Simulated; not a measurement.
# MoS₂: slide and opening across a plane

How does the energy of MoS₂ (R3m, No. 160; 9 atoms in the cell) change over two coordinates at once? A grid of runs gives the map.

Computed with an electronic-structure code (DFT PBEsol+D3(BJ), scalar-relativistic, plane waves, PAW, unless a step's input says otherwise).

4 further runs of the same task are left out: 4 set aside as unsound or not needed. Runs told in other sessions of the task aren't counted.

## (1) The structure to begin with

The structure is trigonal, space group R3m (No. 160). The conventional cell has a = 3.116 Å, b = 3.116 Å, c = 17.357 Å, α = 90.00°, β = 90.00°, γ = 120.00°. Mo (site symmetry 3m) has 6 S at 2.38 Å in its first shell of neighbours. Around S (site symmetry 3m) lie 3 Mo at 2.38 Å.

Coordinates:

```cif
data_structure
_symmetry_space_group_name_H-M 'P 1'
_symmetry_Int_Tables_number 1
_cell_length_a 6.0589
_cell_length_b 6.0589
_cell_length_c 6.0589
_cell_angle_alpha 29.798
_cell_angle_beta 29.798
_cell_angle_gamma 29.798
_cell_volume 48.64
loop_
_atom_site_label
_atom_site_type_symbol
_atom_site_fract_x
_atom_site_fract_y
_atom_site_fract_z
_atom_site_occupancy
Mo1 Mo 0.00004 0.00004 0.00004 1
S1 S 0.75647 0.75647 0.75647 1
S2 S 0.57679 0.57679 0.57679 1
```

This cell was relaxed beforehand with the same method: volume 16.21 Å³/atom, gap on the mesh 0.53 eV.

## (2) Reference cell: the relaxed cell repeated 3 times

input.yaml reads:

```yaml
crystal:
  lattice:
    - [-3.1157188068, 0.0, 0.0]
    - [-1.5578594034, -2.6982916378, 0.0]
    - [0.0, -1.0e-10, 17.357072316]
  atoms:
    - { symbol: Mo, position: [0.6666666667, 0.6666666667, 0.3333722173] }
    - { symbol: Mo, position: [1.0, 0.0, 3.8884e-05] }
    - { symbol: Mo, position: [0.3333333333, 0.3333333333, 0.6667055507] }
    - { symbol: S, position: [0.6666666667, 0.6666666667, 0.0898020856] }
    - { symbol: S, position: [1.0, 0.0, 0.7564687523] }
    - { symbol: S, position: [0.3333333333, 0.3333333333, 0.423135419] }
    - { symbol: S, position: [0.6666666667, 0.6666666667, 0.910125697] }
    - { symbol: S, position: [1.0, 0.0, 0.5767923637] }
    - { symbol: S, position: [0.3333333333, 0.3333333333, 0.2434590304] }
basis:
  ecutwfc: 420
kpoints:
  mp_grid: { grid: [12, 12, 2] }
hamiltonian:
  xc: pbesol
  pseudopotentials: { kind: paw, paw: { folder: soft_1 } }
  dispersion: d3bj
scf:
  occupations: { method: gaussian, width: 0.05 }
output:
  forces: true
  stress: true
  eigenvalues: true
```

Launch:

```bash
$ dft run input.yaml --threads 2 --pin off --max-ram 4096MiB --backend cpu --events-out ev --progress --plain --runs-dir out
```

Standard output (excerpt; [...] marks lines left out):

```text
[...]
SCF converged after 8 iterations
Free energy (F): -20014.095969 eV
[...]
E sigma→0 (E₀):  -20014.095969 eV
Fermi energy:    13.016617 eV
[...]
--- Forces (eV/Å), atoms counted from 1 ---
  atom   1  Mo    -0.00000000    -0.00000000     0.00009329
  atom   2  Mo     0.00000000    -0.00000000     0.00009329
  atom   3  Mo    -0.00000000    -0.00000000     0.00009329
  atom   4  S      0.00000000    -0.00000000     0.00018931
  atom   5  S      0.00000000    -0.00000000     0.00018931
  atom   6  S      0.00000000    -0.00000000     0.00018931
  atom   7  S      0.00000000     0.00000000    -0.00027753
  atom   8  S      0.00000000     0.00000000    -0.00027753
[...]
--- Stress (GPa, compression-positive) ---
        0.002112      -0.000000      -0.000000
        0.000000       0.002112      -0.000000
       -0.000000      -0.000000       0.002584
  P = ⅓ Tr σ = 0.0023 GPa (0.023 kbar)
--- Band table (eV; the first three rows and the last of 38) ---
[...]
```

Wall time 21 s (2 threads of Arm Neoverse N1, shared host); peak memory 0.48 GiB.

## (3) Setting up the map

Rigid slide and opening across a plane, one cut a cell; the plane is (0 0 −1) of the conventional cell, and the faces at the cut hold S and S.

The axes are (1) slide along a1 − a2 (3.116 Å): 6 values from 0.000 to 0.833, periodic; (2) opening across the cut: 5 values from −0.25 to 2.20 Å.

Nothing else is relaxed (rigid halves). Energies count from the perfect crystal. Points are written as (first, second).

Of the runs on the grid, 8 are shown in the steps below; the others differ only in the two coordinates.

## (4) The run at (0.000, −0.25 Å)

input.yaml reads:

```yaml
crystal:
  lattice:
    - [-3.1157188068, 0.0, 0.0]
    - [-1.5578594034, -2.6982916378, 0.0]
    - [0.0, 0.0, 17.107072316]
  atoms:
    - { symbol: Mo, position: [0.6666666667, 0.6666666667, 0.169158669] }
    - { symbol: Mo, position: [1.0, 0.0, 0.8455678949] }
    - { symbol: Mo, position: [0.3333333333, 0.3333333333, 0.507363282] }
    - { symbol: S, position: [0.6666666667, 0.6666666667, 0.9366428816] }
    - { symbol: S, position: [1.0, 0.0, 0.5984382686] }
    - { symbol: S, position: [0.3333333333, 0.3333333333, 0.2602336556] }
    - { symbol: S, position: [0.6666666667, 0.6666666667, 0.7543407311] }
    - { symbol: S, position: [1.0, 0.0, 0.4161361182] }
    - { symbol: S, position: [0.3333333333, 0.3333333333, 0.0779315052] }
basis:
  ecutwfc: 420
kpoints:
  mp_grid: { grid: [12, 12, 2] }
hamiltonian:
  xc: pbesol
  pseudopotentials: { kind: paw, paw: { folder: soft_1 } }
  dispersion: d3bj
scf:
  occupations: { method: gaussian, width: 0.05 }
output:
  forces: true
  stress: true
  eigenvalues: true
  write_density: true
  write_potential: true
  elf: true
  volumetric_format: npy
```

Launch:

```bash
$ dft run input.yaml --threads 2 --pin off --max-ram 4096MiB --backend cpu --events-out ev --progress --plain --runs-dir out
```

Standard output:

```text
Warning: <dir> the record states the generating functional pbe (its physics header spells it `PBE`), which answers neither for hamiltonian.xc's functional nor for the pbesol family's — results may be inconsistent (PPs are generated against a specific XC)
Warning: <dir> the record states the generating functional pbe (its physics header spells it `PBE`), which answers neither for hamiltonian.xc's functional nor for the pbesol family's — results may be inconsistent (PPs are generated against a specific XC)
Warning: RAYON_NUM_THREADS=2 ignored (pool sized by the plan → 2); use --threads N
Engine: dft, aarch64-unknown-linux-gnu
Pseudopotentials: kind: paw
Pseudopotential: Mo, paw, valence charge 14, recommended cutoff 420 eV (normal), <dir>
Pseudopotential: S, paw, valence charge 6, recommended cutoff 420 eV (normal), <dir>
Functional definition: PBEsol
  exchange = pbesol_x
  correlation = pbesol_c
Crystal: 9 atoms, lattice volume = 143.821 Å³
Basis set: ecut = 420 eV, 2817 PW (Γ), exchange–correlation on 48×48×240 points (8 copies of the dense FFT grid, shifted against one another)
Bands: 48, of which v1, the nominal top of the filled ones, is band 39 counted from 1 (38 counted from 0)
Symmetry: 6 space group operations
Space group: P3m1 (ITA 156), of the structure as read, at distance tolerance 5.2e-5 Å
k-points: 38 of 288 (time reversal used)
Non-local potential: Mo, projectors of the file, l = 0: 3, l = 1: 2, l = 2: 2, l = 3: 1
Non-local potential: S, projectors of the file, l = 0: 2, l = 1: 2, l = 2: 1
PAW form: soft (Blöchl's): semilocal exchange-correlation on the pseudo side does not see the compensation charge
PAW frozen core: Mo, regenerated for the run's functional, and the local potential with it (the file was generated under x = pbe(κ = 0.804, μ = 0.2195149727645171), c = pbe(β = 0.06672455060314922))
PAW frozen core: S, regenerated for the run's functional, and the local potential with it (the file was generated under x = pbe(κ = 0.804, μ = 0.2195149727645171), c = pbe(β = 0.06672455060314922))
PAW one-centre angular grid: Mo, 590 points (default); XC on 64 Gauss nodes
PAW one-centre angular grid: S, 110 points (default); XC on 64 Gauss nodes
Initial density: superposition of atomic densities (chi_scale 0.1, normalization cell, long waves kept (reshape's long-wave potential 0.05 eV rms))
Initial wavefunctions: pseudopotential atomic-orbital guess
Functional: x = pbesol(κ = 0.804, μ = 0.12345679012345678), c = pbesol(β = 0.046)
SCF iter   1: F=—  HF=-20016.441070 eV  |F-HF|=—  |Δ(HF+E_count)|=         —  Δρ=6.20e-2  dr2=6.97e0  ethr=3.10e-3  ⟨swp⟩=10.3  Hψ=9114  notcnv=0
preconditioner: auto → Resta (q_TF=auto, 2.464 Å⁻¹)  ε∞=8.3  [insulator: Δε(μ)=0.239 eV  Ē_g=8.403 eV  σ=0.050 eV  W_gap=1.00  n_scr=42 (ndim 8)  ℏωp=22.8 eV  f_vac=0.000  D(μ)=0.00/eV (n_scr^D=0)  ε∞_Penn≈8.3]
SCF iter   2: F=—  HF=-20014.667620 eV  |F-HF|=—  |Δ(HF+E_count)|=    1.77e0  Δρ=3.22e-2  dr2=1.89e0  ethr=3.10e-3  ⟨swp⟩=2.4  Hψ=3203  notcnv=0  defer=107
SCF iter   3: F=—  HF=-20014.067388 eV  |F-HF|=—  |Δ(HF+E_count)|=   6.00e-1  Δρ=5.17e-3  dr2=4.49e-2  ethr=2.42e-3  ⟨swp⟩=2.9  Hψ=3056  notcnv=0  defer=107
SCF iter   4: F=—  HF=-20014.061482 eV  |F-HF|=—  |Δ(HF+E_count)|=   5.91e-3  Δρ=1.20e-3  dr2=3.34e-3  ethr=5.76e-5  ⟨swp⟩=2.1  Hψ=2917  notcnv=0  defer=107
SCF iter   5: F=—  HF=-20014.062031 eV  |F-HF|=—  |Δ(HF+E_count)|=   5.49e-4  Δρ=3.99e-4  dr2=2.30e-4  ethr=4.28e-6  ⟨swp⟩=2.3  Hψ=3082  notcnv=0  defer=107
SCF iter   6: F=—  HF=-20014.062063 eV  |F-HF|=—  |Δ(HF+E_count)|=   3.26e-5  Δρ=5.10e-5  dr2=4.71e-6  ethr=2.94e-7  ⟨swp⟩=2.4  Hψ=3205  notcnv=0  defer=107
SCF iter   7: F=—  HF=-20014.061939 eV  |F-HF|=—  |Δ(HF+E_count)|=   1.24e-4  Δρ=1.57e-5  dr2=4.54e-7  ethr=6.04e-9  ⟨swp⟩=2.1  Hψ=2848  notcnv=0  defer=107
SCF iter   8: F=-20014.061940 eV  HF=-20014.061940 eV  |F-HF|=3.37e-9  |Δ(HF+E_count)|=   2.74e-7  Δρ=3.32e-6  dr2=1.30e-8  ethr=1.28e-10  ⟨swp⟩=18.4  Hψ=15276  notcnv=0
SCF 1 converged in 8 iterations: F = -20014.061940 eV  dr2 = 1.30e-8
SCF converged after 8 iterations
Free energy (F): -20014.061940 eV
Harris-Foulkes:  -20014.061940 eV  (|F-HF|=3.37e-9)
Internal energy: -20014.061940 eV  (E = F + TS)
E sigma→0 (E₀):  -20014.061940 eV
Fermi energy:    13.359776 eV
--- Per-component energies (eV) ---
  E_band       = -333.235086
  E_kinetic    = 1912.806059
  E_local      = -5008.241295  (includes V_loc(G=0)·N_el)
  E_nonlocal   = 658.362674
  E_hartree    = 1902.724223
  E_xc         = -1059.818871
  E_vxc        = -1161.375848  (∫ρ·V_xc dr)
  E_paw        = -13016.429195  (= ΣΔE_a)
  E_vpaw       = -540.238152  (= ΣTr[D̂ρ^β])
  E_aug_tail   = 0.000122  (compensation charges beyond the density's cutoff)
  E_ewald      = -5400.753220
  E_disp       = -3.712032  (pairwise vdW)
  E_core_change = 0.999596  (= ΣΔE_core)
  E_smearing   = -0.000000  (= −TS)
  E_closure    = 0.000000  (closes the sum)
  Σ components = -20014.061940   (vs F -20014.061940, Δ=0.00e0)
--- Forces (eV/Å), atoms counted from 1 ---
  atom   1  Mo    -0.00000000     0.00000000     0.08883698
  atom   2  Mo     0.00000000     0.00000000    -0.03209543
  atom   3  Mo     0.00000000     0.00000000    -0.00584731
  atom   4  S      0.00000000     0.00000000    -0.27610602
  atom   5  S      0.00000000     0.00000000     0.00395150
  atom   6  S     -0.00000000     0.00000000    -0.01100591
  atom   7  S      0.00000000     0.00000000    -0.00252212
  atom   8  S      0.00000000     0.00000000     0.00209951
  atom   9  S      0.00000000     0.00000000     0.23270441
  max |Σ_I F_I| component: 1.56e-5 eV/Å
--- Stress (GPa, compression-positive) ---
        0.211962       0.000000       0.000000
        0.000000       0.211962      -0.000000
        0.000000      -0.000000       0.992788
  P = ⅓ Tr σ = 0.4722 GPa (4.722 kbar)
--- Band table (eV; the first three rows and the last of 38) ---
  k-point 0: bands = ["-48.6715", "-48.6444", "-48.6165", "-22.9001", "-22.8736", "-22.8471", "-22.6019", "-22.6019", "-22.5727", "-22.5727", "-22.5460", "-22.5460", "-2.7957", "-2.4048", "-2.3006", "-1.2946", "-1.1397", "-0.5105", "5.1506", "6.2543", "6.4196", "9.3400", "9.3400", "9.3419", "9.3845", "9.3845", "9.4113", "9.4113", "9.4740", "10.4933", "10.4933", "10.5683", "10.5683", "10.5899", "10.5899", "11.3152", "12.2361", "12.9037", "13.1451", "14.7193", "14.7193", "14.8690", "14.8690", "14.9191", "14.9191", "15.1587", "15.1587", "15.1907"]
  k-point 1: bands = ["-48.6715", "-48.6444", "-48.6165", "-22.9001", "-22.8736", "-22.8471", "-22.6019", "-22.6019", "-22.5727", "-22.5727", "-22.5460", "-22.5460", "-2.7587", "-2.5714", "-2.0732", "-1.5928", "-0.7853", "-0.6668", "5.4013", "5.5945", "6.9961", "8.6350", "9.3386", "9.3386", "9.3897", "9.3897", "9.4074", "9.4074", "10.4999", "10.4999", "10.5384", "10.5507", "10.5507", "10.6011", "10.6011", "10.6376", "12.5351", "12.7341", "13.1707", "14.7257", "14.7257", "14.8434", "14.8434", "14.9464", "14.9464", "15.0986", "15.0986", "15.2920"]
  k-point 2: bands = ["-48.6681", "-48.6410", "-48.6132", "-22.8935", "-22.8671", "-22.8405", "-22.6346", "-22.6093", "-22.6053", "-22.5800", "-22.5786", "-22.5533", "-2.6812", "-2.2953", "-2.1910", "-1.2318", "-1.0827", "-0.4778", "5.2788", "6.3561", "6.5204", "9.0705", "9.0921", "9.1626", "9.1690", "9.2646", "9.4519", "9.5030", "9.5305", "10.1660", "10.3087", "10.3737", "10.4303", "10.6208", "10.7017", "11.3369", "12.2203", "12.6492", "12.7833", "14.7293", "14.7466", "14.8122", "14.8645", "14.9175", "14.9409", "14.9652", "15.0169", "15.1366"]
  k-point 37: bands = ["-48.6144", "-48.5874", "-48.5595", "-22.9572", "-22.9276", "-22.9028", "-22.9012", "-22.8734", "-22.8469", "-22.7897", "-22.7635", "-22.7367", "-0.0794", "-0.0214", "0.0120", "0.0260", "0.0502", "0.0610", "6.1363", "6.1701", "6.2215", "6.8707", "7.0061", "7.0397", "7.3933", "7.4651", "7.4932", "8.2355", "8.3591", "8.3652", "8.8981", "8.9052", "8.9192", "9.8426", "9.8800", "10.0264", "11.9995", "12.0356", "12.0750", "13.8733", "13.9060", "13.9216", "14.8054", "14.8494", "14.8547", "15.8858", "15.9067", "15.9391"]
```

Run time: 27 s. Hardware: 2 threads of Arm Neoverse N1, shared host; peak memory 0.48 GiB.

Density in a lattice plane of the grid's cell (edges 3.12 and 17.11 Å, at 0.000 of the third edge), which holds Mo and S.

Ten even steps from ' ' (0.03 e/Å³) to '@' (7.01 e/Å³):
```
            
..          
@@**      **
::..      ..
            
            
..          
  ..      ..
..          
      ..    
....      ..
  ..      ..
            
            
      ..    
            
      ..    
            
            
            
```
Columns run along the first of these edges and rows up along the second, over one cell in 6 and 20 even steps from the bottom left corner. Atoms in the plane (fractional): Mo at (0.00, 0.85), S at (0.00, 0.60), S at (0.00, 0.42).

ELF in the same plane.

Values, 12 rows by 6 columns:
```
0.20 0.29 0.67 0.75 0.67 0.29
0.48 0.70 0.24 0.31 0.24 0.70
0.15 0.33 0.72 0.78 0.72 0.33
0.79 0.57 0.12 0.05 0.12 0.57
0.03 0.65 0.69 0.18 0.69 0.65
0.21 0.19 0.23 0.42 0.23 0.19
0.04 0.56 0.71 0.17 0.71 0.56
0.41 0.19 0.09 0.16 0.09 0.19
0.06 0.24 0.71 0.84 0.71 0.24
0.44 0.29 0.23 0.33 0.23 0.29
0.06 0.24 0.72 0.85 0.72 0.24
0.01 0.04 0.12 0.17 0.12 0.04
```
Columns run along the first of these edges and rows up along the second, over one cell in 6 and 12 even steps from the bottom left corner. Atoms in the plane (fractional): Mo at (0.00, 0.85), S at (0.00, 0.60), S at (0.00, 0.42).

Both are smooth fields of the valence electrons: close to the nuclei they are not physical.

Outside the cores ELF peaks at 0.94 beside S, off the lines to its neighbours, 0.9 Å from S; 0.94 in the shell around S, 0.9 Å from S; 0.86 on the S–Mo line, 0.8 Å from S.

Energy on the map's scale: 65 mJ/m².

## (5) A run with other settings

input.yaml: that of step 4 with these lines changed.

```diff
@@ -23,11 +23,9 @@
   dispersion: d3bj
+  hubbard: { sites: [{ species: S, l: f, u_eff: 4.0 }] }
 scf:
   occupations: { method: gaussian, width: 0.05 }
+  max_iter: 80
 output:
   forces: true
+  eigenvalues: true
   stress: true
-  eigenvalues: true
-  write_density: true
-  write_potential: true
-  elf: true
-  volumetric_format: npy
```

Launch:

```bash
$ dft run input.yaml --threads 2 --pin off --max-ram 4096MiB --backend cpu --events-out ev --progress --plain --runs-dir out
```

Standard output:

```text
Error: inconsistent input (hamiltonian.hubbard.sites[].l, hamiltonian.hubbard.sites[].shell): the file of S doesn't list 4f, and it can't be added: PBE doesn't bind the shell 4f of the free atom, whose level lies at +1.13 eV. Type an atom or ion with it (hamiltonian.pseudopotentials.projection_atoms), take another file or name another shell
```

It took 0.21 s on 2 threads of Arm Neoverse N1, shared host; peak memory 0.067 GiB.

## (6) What went wrong

The program refused the input before any cycle. Its message: «inconsistent input (hamiltonian.hubbard.sites[].l, hamiltonian.hubbard.sites[].shell): the file of S doesn't list 4f, and it can't be added: PBE doesn't bind the shell 4f of the free atom, whose level lies at +1.13 eV ...»

The suspect setting: hamiltonian.hubbard.sites is [{species: S, l: f, u_eff: 4.0}]. The Hubbard term names a species or shell that the system's potentials don't have.

Fix: delete hamiltonian.hubbard.sites.

## (7) Point (0.333, 2.20 Å)

input.yaml reads:

```yaml
crystal:
  lattice:
    - [-3.1157188068, 0.0, 0.0]
    - [-1.5578594034, -2.6982916378, 0.0]
    - [-0.5192864678, 0.8994305459, 19.557072316]
  atoms:
    - { symbol: Mo, position: [0.6173441925, 0.7159891408, 0.1479674225] }
    - { symbol: Mo, position: [0.7534533647, 0.2465466353, 0.7396399059] }
    - { symbol: Mo, position: [0.1853987786, 0.4812678881, 0.4438036642] }
    - { symbol: S, position: [0.3935648232, 0.9397685102, 0.8193055305] }
    - { symbol: S, position: [0.8255102371, 0.1744897629, 0.5234692888] }
    - { symbol: S, position: [0.2574556509, 0.4092110157, 0.2276330472] }
    - { symbol: S, position: [0.4467196107, 0.8866137226, 0.6598411679] }
    - { symbol: S, position: [0.8786650246, 0.1213349754, 0.3640049263] }
    - { symbol: S, position: [0.3106104385, 0.3560562282, 0.0681686846] }
basis:
  ecutwfc: 420
kpoints:
  mp_grid: { grid: [12, 12, 2] }
hamiltonian:
  xc: pbesol
  pseudopotentials: { kind: paw, paw: { folder: soft_1 } }
  dispersion: d3bj
scf:
  occupations: { method: gaussian, width: 0.05 }
output:
  forces: true
  stress: true
  eigenvalues: true
```

Launch:

```bash
$ dft run input.yaml --threads 2 --pin off --max-ram 4096MiB --backend cpu --events-out ev --progress --plain --runs-dir out
```

Standard output (excerpt; [...] marks lines left out):

```text
[...]
SCF converged after 11 iterations
Free energy (F): -20013.772014 eV
[...]
E sigma→0 (E₀):  -20013.772014 eV
Fermi energy:    11.016531 eV
[...]
--- Forces (eV/Å), atoms counted from 1 ---
  atom   1  Mo    -0.00005750    -0.00005605    -0.00177077
  atom   2  Mo     0.00002624     0.00008608    -0.02976710
  atom   3  Mo     0.00000092     0.00000017     0.01732434
[...]
  atom   5  S     -0.00000104     0.00000069    -0.01058776
  atom   6  S     -0.00000856     0.00001032     0.02361169
  atom   7  S     -0.00001261    -0.00000005    -0.01475645
  atom   8  S     -0.00000028    -0.00000154    -0.00607078
[...]
--- Stress (GPa, compression-positive) ---
        0.021810       0.000279      -0.000683
        0.000279       0.022153      -0.001182
       -0.000683      -0.001182      -0.184471
  P = ⅓ Tr σ = -0.0468 GPa (-0.468 kbar)
--- Band table (eV; the first three rows and the last of 148) ---
[...]
```

It took 1.8 min on 2 threads of Arm Neoverse N1, shared host; peak memory 0.95 GiB.

That is 617 mJ/m² from the zero.

## (8) The run at (0.000, 2.20 Å)

input.yaml reads:

```yaml
crystal:
  lattice:
    - [-3.1157188068, 0.0, 0.0]
    - [-1.5578594034, -2.6982916378, 0.0]
    - [0.0, -1.0e-10, 19.557072316]
  atoms:
    - { symbol: Mo, position: [0.6666666667, 0.6666666667, 0.1479674225] }
    - { symbol: Mo, position: [1.0, 0.0, 0.7396399059] }
    - { symbol: Mo, position: [0.3333333333, 0.3333333333, 0.4438036642] }
    - { symbol: S, position: [0.6666666667, 0.6666666667, 0.8193055305] }
    - { symbol: S, position: [1.0, 0.0, 0.5234692888] }
    - { symbol: S, position: [0.3333333333, 0.3333333333, 0.2276330472] }
    - { symbol: S, position: [0.6666666667, 0.6666666667, 0.6598411679] }
    - { symbol: S, position: [1.0, 0.0, 0.3640049263] }
    - { symbol: S, position: [0.3333333333, 0.3333333333, 0.0681686846] }
basis:
  ecutwfc: 420
kpoints:
  mp_grid: { grid: [12, 12, 2] }
hamiltonian:
  xc: pbesol
  pseudopotentials: { kind: paw, paw: { folder: soft_1 } }
  dispersion: d3bj
scf:
  occupations: { method: gaussian, width: 0.05 }
output:
  forces: true
  stress: true
  eigenvalues: true
```

Launch:

```bash
$ dft run input.yaml --threads 2 --pin off --max-ram 4096MiB --backend cpu --events-out ev --progress --plain --runs-dir out
```

Standard output (excerpt; [...] marks lines left out):

```text
[...]
SCF converged after 11 iterations
Free energy (F): -20013.772134 eV
[...]
E sigma→0 (E₀):  -20013.772134 eV
Fermi energy:    11.015584 eV
[...]
--- Forces (eV/Å), atoms counted from 1 ---
  atom   1  Mo    -0.00000000     0.00000000    -0.00187474
  atom   2  Mo    -0.00000000     0.00000000    -0.02962152
  atom   3  Mo     0.00000000    -0.00000000     0.01730804
[...]
  atom   5  S      0.00000000     0.00000000    -0.01058797
  atom   6  S     -0.00000000    -0.00000000     0.02359066
  atom   7  S      0.00000000     0.00000000    -0.01476010
  atom   8  S     -0.00000000     0.00000000    -0.00606105
[...]
--- Stress (GPa, compression-positive) ---
        0.021920       0.000000       0.000000
       -0.000000       0.021920       0.000000
       -0.000000       0.000000      -0.186893
  P = ⅓ Tr σ = -0.0477 GPa (-0.477 kbar)
--- Band table (eV; the first three rows and the last of 38) ---
[...]
```

It took 29 s on 2 threads of Arm Neoverse N1, shared host; peak memory 0.51 GiB.

Energy on the map's scale: 617 mJ/m².

(Continued in part 2 of 2.)
